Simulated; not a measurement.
# P6Pb: one candidate of a structure search, part 3 of 3

Where does this trial cell of P6Pb go when cell and atoms are let free?

DFT PBE, scalar-relativistic, plane waves, PAW. Earlier steps stand in the parts before.

**5. Changed: n_extra_bands 32, accuracy high, ecutwfc left out**

The input, input.yaml:

```yaml
crystal:
  lattice:
    - [5.7370946075, 0.0, 0.0]
    - [0.0, 5.7370946075, 0.0]
    - [0.0, 0.0, 5.7370946075]
  atoms:
    - { symbol: P, position: [0.8219678523, 0.5, 0.5] }
    - { symbol: P, position: [0.1780321477, 0.5, 0.5] }
    - { symbol: P, position: [0.5, 0.5, 0.8219678523] }
    - { symbol: P, position: [0.5, 0.5, 0.1780321477] }
    - { symbol: P, position: [0.5, 0.1780321477, 0.5] }
    - { symbol: P, position: [0.5, 0.8219678523, 0.5] }
    - { symbol: Pb, position: [0.0, 0.0, 0.0] }
kpoints:
  mp_grid: { grid: [8, 8, 8] }
hamiltonian:
  xc: pbe
scf:
  occupations: { method: gaussian, width: 0.1 }
  n_extra_bands: 32
output:
  forces: true
  eigenvalues: true
  stress: true
accuracy: high
```

Command:

```
$ dft run input.yaml --threads 1 --pin off --max-ram 2048MiB --backend cpu --events-out ev --progress --plain --runs-dir out
```

The log of the run, shortened:

```text
Warning: RAYON_NUM_THREADS=1 ignored (pool sized by the plan → 1); use --threads N
scf.n_extra_bands = 32 over 22 filled bands (N_el = 44.0): the run solves 54 bands
[...]
Pseudopotentials: kind: paw
Pseudopotential: P, paw, valence charge 5, recommended cutoff 420 eV (normal), P.paw
Pseudopotential: Pb, paw, valence charge 14, recommended cutoff 420 eV (normal), Pb.paw
Functional definition: PBE
[...]
Crystal: 7 atoms, lattice volume = 188.832 Å³
[...]
  atom   4  P     -0.00000000     0.00000000     0.00780751
  atom   5  P      0.00000000     0.00780751     0.00000000
  atom   6  P     -0.00000000    -0.00780751     0.00000000
  atom   7  Pb     0.00000000     0.00000000    -0.00000000
[...]
--- Stress (GPa, compression-positive) ---
        0.021063       0.000000       0.000000
        0.000000       0.021063       0.000000
        0.000000       0.000000       0.021063
  P = ⅓ Tr σ = 0.0211 GPa (0.211 kbar)
--- Band table (eV; the first three rows and the last of 35) ---
[...]
```

Wall time 46 s (1 thread of Arm Neoverse N1, shared host); peak memory 0.55 GiB.

```csv
run,ending,energy change,pressure (GPa),gap (eV),force (eV/Å),cycles,time
step 4,converged,0,0.0,0.00,0.01,-,3 min
variant,converged,0.0 meV/atom,0.0,0.00,0.01,11,46 s
```

The changed input (band count and accuracy level) leaves the energy the same to the digits printed.

**6. Summary of results**

This closing draws on all 3 parts. Changes of volume or cell count from the first structure of part 1.

| quantity | value |
| --- | --- |
| symmetry at the end (tolerance 0.05 Å) | space group Pm-3m (No. 221) |
| conventional cell | a = 5.737 Å, b = 5.737 Å, c = 5.737 Å, α = 90.00°, β = 90.00°, γ = 90.00° |
| volume | 26.98 Å³/atom |
| energy over the elements, black P | +0.85 eV/atom |
| gap on the mesh | none (metal) |

The space group Pm-3m (No. 221) is kept, and the volume per atom grows by 32.6 % from the first guess. With a positive formation energy it can't be a ground state. No finished test with a distortion of lower symmetry is shown, so the end may be a saddle point. The runs treat Pb without spin-orbit coupling.
